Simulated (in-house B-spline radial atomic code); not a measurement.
# Np¹⁰⁺: ionisation energy by several methods

One table from this session's results is given with a row withheld; the runs are named, their logs left out.

Method: Dirac-Coulomb, several functionals; spherical all-electron atom at the radial basis limit. Code: in-house B-spline radial atomic code version 1.

### The atom as given

| Quantity | Value |
| --- | --- |
| element | neptunium (Z = 93) |
| charge | +10 |
| electrons | 83 |
| configuration | [Xe] 4f14 5d10 5f1 6s2 6p2 |
| nucleus | Fermi, rms radius 5.744 fm |

The outer shells:

[Xe] 4f14 5d10 5f1 6s2 6p2
```
[Xe] core
4f [↑↓][↑↓][↑↓][↑↓][↑↓][↑↓][↑↓]
5d [↑↓][↑↓][↑↓][↑↓][↑↓]
5f [↑ ][  ][  ][  ][  ][  ][  ]
6s [↑↓]
6p [↑ ][↑ ][  ]
```

The boxes only draw the filling; these runs are spin-restricted and spherical.

The first run:

The run's settings:

```ini
Z = 93
electrons = 83.0
configuration = [Xe] 4f14 5d10 5f1 6s2 6p2
hamiltonian = dirac
method = rpbe,pbe
spin_polarised = False
nucleus = fermi
rms_radius = 5.743554869145866
mass_number = 237
atomic_mass = 237.04817164
speed_of_light = 137.035999084
```

Steps of the session up to this table: RPBE, a GGA; exchange-only LDA; OLYP, a GGA; PW91, a GGA; BLYP, a GGA; PBE, a GGA.

One of the session's tables, all rows but one given; the rest of the session is left out.

| method | ΔSCF (eV) | with Breit, QED, recoil (eV) |
| --- | --- | --- |
| exchange-only LDA | 145.68 | 145.82 |
| RPBE | ? | ? |
| OLYP | 147.98 | 148.12 |
| PW91 | 147.45 | 147.59 |
| BLYP | 147.08 | 147.21 |
| PBE | 147.34 | 147.48 |

**Question.** Estimate the row for RPBE.

The run gave: ΔSCF (eV): 147.29; with Breit, QED, recoil (eV): 147.43. In the column «ΔSCF (eV)» it lies between BLYP (147.08) and PBE (147.34).

Against the tabulated ionisation energy, 151 ± 8 eV (tabulated theoretical; NIST Atomic Spectra Database), the best here is OLYP (-2.88 eV) and the worst exchange-only LDA (-5.18 eV, or 3.4 %). The table's own uncertainty is as large as these misses, so the order means little. PBE is off by -3.52 eV. Open shells are averaged (over orientations, and over spins where the run is restricted), while tables refer to the lowest levels. For the semilocal functionals minus the highest level recovers only 93 % of their own ΔSCF value, a mark of self-interaction.

Members of this set that are not shown: 8 used exact exchange with fractional occupations of an open shell, which is unsound here.

Run times: 6 timed runs behind this took 2.5 to 2.7 s of wall time each (median 2.5 s), on one thread (processor not recorded).
